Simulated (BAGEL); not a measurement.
**HF/6-311+G(d,p) (density fitting with qzvpp-jkfit) run of SF4 (sulfur tetrafluoride)**

Aim: the electronic atomisation energy of SF4 (sulfur tetrafluoride) at HF/6-311+G** (density fitting with qzvpp-jkfit), from 3 runs. 

The results are computed with BAGEL 1.2.2.

8 further runs of the same task are left out: 8 set aside as unsound or not needed.

**What was measured.**

From NIST CCCBDB, for the gas: dipole moment 0.63 D.

The results are compared with them further down.

## (1) Starting point

SF4 has 5 atoms, charge 0, and is taken as a singlet. SMILES: `FS(F)(F)F`. The coordinates come from a PBE0-D4/def2-TZVP relaxation.

Bond lengths: F1–S2 1.553 Å, S2–F3 1.649 Å, S2–F4 1.649 Å, S2–F5 1.553 Å. Angles: F1–S2–F3 87.6°, F1–S2–F4 87.6°, F1–S2–F5 101.3°, F3–S2–F4 172.5°, F3–S2–F5 87.6°, F4–S2–F5 87.6°.

## (2) A single-point energy at HF/6-311+G(d,p) (density fitting with qzvpp-jkfit)

The input, input.json:

```json
{ "bagel": [

{
  "title": "molecule",
  "basis": "6-311+gss.json",
  "df_basis": "qzvpp-jkfit",
  "angstrom": true,
  "geometry": [
    { "atom": "F", "xyz": [   -0.561200,   -0.228000,    1.172800 ] },
    { "atom": "S", "xyz": [    0.064000,   -0.357400,   -0.243000 ] },
    { "atom": "F", "xyz": [    1.536700,   -0.462000,    0.491400 ] },
    { "atom": "F", "xyz": [   -1.440100,   -0.077300,   -0.858200 ] },
    { "atom": "F", "xyz": [    0.400600,    1.124600,   -0.563100 ] }
  ]
},
{
  "title": "hf"
},
{
  "title": "print",
  "file": "orbitals.molden",
  "orbitals": true
}

]}
```

The basis set 6-311+G** is read from a file made from the Basis Set Exchange's data (not shown).

The run is started by

```console
$ BAGEL_NUM_THREADS=1 BAGEL input.json > input.out
```

Standard output:

```text
* using 1 threads per process

  ===============================================================
  ===============================================================

  *** Geometry ***

  { "atom" : "F", "xyz" : [     -1.060514,     -0.430858,      2.216271 ] },
  { "atom" : "S", "xyz" : [      0.120942,     -0.675388,     -0.459203 ] },
  { "atom" : "F", "xyz" : [      2.903942,     -0.873053,      0.928611 ] },
  { "atom" : "F", "xyz" : [     -2.721395,     -0.146076,     -1.621763 ] },
  { "atom" : "F", "xyz" : [      0.757024,      2.125186,     -1.064105 ] },

  Number of auxiliary basis functions:      436

  Since a DF basis is specified, we compute 2- and 3-index integrals:
    o Being stored without compression. Storage requirement is 0.049 GB

  Number of basis functions:      118
  Number of electrons      :       52

    * METHOD: MOLECULE                             0.22

  *** RHF ***

  === Nuclear Repulsion ===
   298.7190389404

      * DIIS with orbital gradients will be used.

  === RHF iteration (6-311+gss.json) ===
      0       -794.69073703          0.03403897           0.11
      1       -794.98700440          0.02628203           0.10
      2       -795.25830623          0.00175513           0.10
      3       -795.26233977          0.00070714           0.11
      4       -795.26289902          0.00026803           0.11
      5       -795.26301671          0.00007861           0.11
      6       -795.26302707          0.00002155           0.11
      7       -795.26302759          0.00000378           0.11
      8       -795.26302760          0.00000172           0.10
      9       -795.26302760          0.00000070           0.11
     10       -795.26302760          0.00000025           0.11
     11       -795.26302760          0.00000010           0.11
     12       -795.26302760          0.00000003           0.11
     13       -795.26302760          0.00000001           0.10
    * SCF iteration converged.

    * Permanent dipole moment:
           (   -0.065280,     0.363899,     0.247299) a.u.

    * METHOD: HF                                   1.69

    * METHOD: PRINT                                0.03

  ===============================================================
```

It took 2.2 s on 1 thread of Intel Xeon Platinum 8488C (Sapphire Rapids), shared host; peak memory 0.14 GiB.

## (3) The F atom at the same level

The input, input.json:

```json
{ "bagel" : [

{
  "title" : "molecule",
  "basis" : "6-311+gss.json",
  "df_basis" : "qzvpp-jkfit",
  "angstrom" : true,
  "geometry" : [
    { "atom" : "F", "xyz" : [       0.000000,       0.000000,       0.000000 ] }
  ]
},

{ "title" : "uhf", "nopen" : 1 },

{ "title" : "print", "file" : "orbitals.molden", "orbitals" : true }

]}
```

The basis set 6-311+G** is read from a file made from the Basis Set Exchange's data (not shown).

The run is started by

```console
$ BAGEL_NUM_THREADS=1 BAGEL input.json > input.out
```

Standard output:

```text
* using 1 threads per process

  ===============================================================
  ===============================================================

  *** Geometry ***

  { "atom" : "F", "xyz" : [      0.000000,      0.000000,      0.000000 ] },

  Number of auxiliary basis functions:       77

  Since a DF basis is specified, we compute 2- and 3-index integrals:
    o Being stored without compression. Storage requirement is 0.000 GB

  Number of basis functions:       22
  Number of electrons      :        9

    * METHOD: MOLECULE                             0.02

  *** Open-shell HF ***

  === Nuclear Repulsion ===
     0.0000000000

      * DIIS with orbital gradients will be used.

  === UHF iteration (6-311+gss.json) ===
      0        -99.37210029          0.06258332           0.00
      1        -99.39581197          0.02679654           0.00
      2        -99.39921058          0.01094514           0.00
      3        -99.39984415          0.00099026           0.00
      4        -99.39989100          0.00018240           0.00
      5        -99.39989466          0.00001870           0.00
      6        -99.39989488          0.00000347           0.00
      7        -99.39989492          0.00000156           0.00
      8        -99.39989493          0.00000038           0.00
      9        -99.39989494          0.00000001           0.00
     10        -99.39989494          0.00000000           0.00
    * SCF iteration converged.

    * S^2 (UHF) is 0.7529

    * Permanent dipole moment:
           (   -0.000000,    -0.000000,    -0.000000) a.u.

    * METHOD: UHF                                  0.03

    * METHOD: PRINT                                0.00

  ===============================================================
```

Run time: 0.3 s. Hardware: 1 thread of Intel Xeon Platinum 8488C (Sapphire Rapids), shared host.

## (4) The S atom

The input, input.json:

```json
{ "bagel": [

{
  "title": "molecule",
  "basis": "6-311+gss.json",
  "df_basis": "qzvpp-jkfit",
  "angstrom": true,
  "geometry": [
    { "atom": "S", "xyz": [    0.000000,    0.000000,    0.000000 ] }
  ]
},
{ "title": "uhf", "nopen": 2 },
{ "title": "print", "file": "orbitals.molden", "orbitals": true }

]}
```

The basis set 6-311+G** is read from a file made from the Basis Set Exchange's data (not shown).

Run the same way, it converges to -397.49971 Eh (log not shown).

## (5) Results

Level: HF/6-311+G** (density fitting with qzvpp-jkfit).

| quantity | value |
| --- | --- |
| molecule: total energy | -795.26303 Eh |
| molecule: dipole moment | 1.13 D |
| molecule: HOMO energy | -14.20 eV |
| molecule: LUMO energy | 1.28 eV |
| molecule: HOMO–LUMO gap | 15.47 eV |
| F atom: total energy | -99.39989 Eh |
| F atom: dipole moment | 0.00 D |
| F atom: ⟨S²⟩ | 0.753 |
| S atom: total energy | -397.49971 Eh |
| S atom: dipole moment | 0.00 D |
| S atom: ⟨S²⟩ | 2.006 |
| electronic atomisation energy | 4.456 eV |

**Reading.** Taking the molecule apart into free atoms costs 4.46 eV (103 kcal/mol), before zero-point energy and without spin-orbit coupling. Hartree–Fock lacks the correlation of the bonding pairs, which as a rule makes this value much too low; in minimal bases other errors can mask that. At HF/6-311+G**: Experiment gives 0.63 D for the dipole moment (NIST CCCBDB), so the computed value is 0.50 D (79 %) too high.
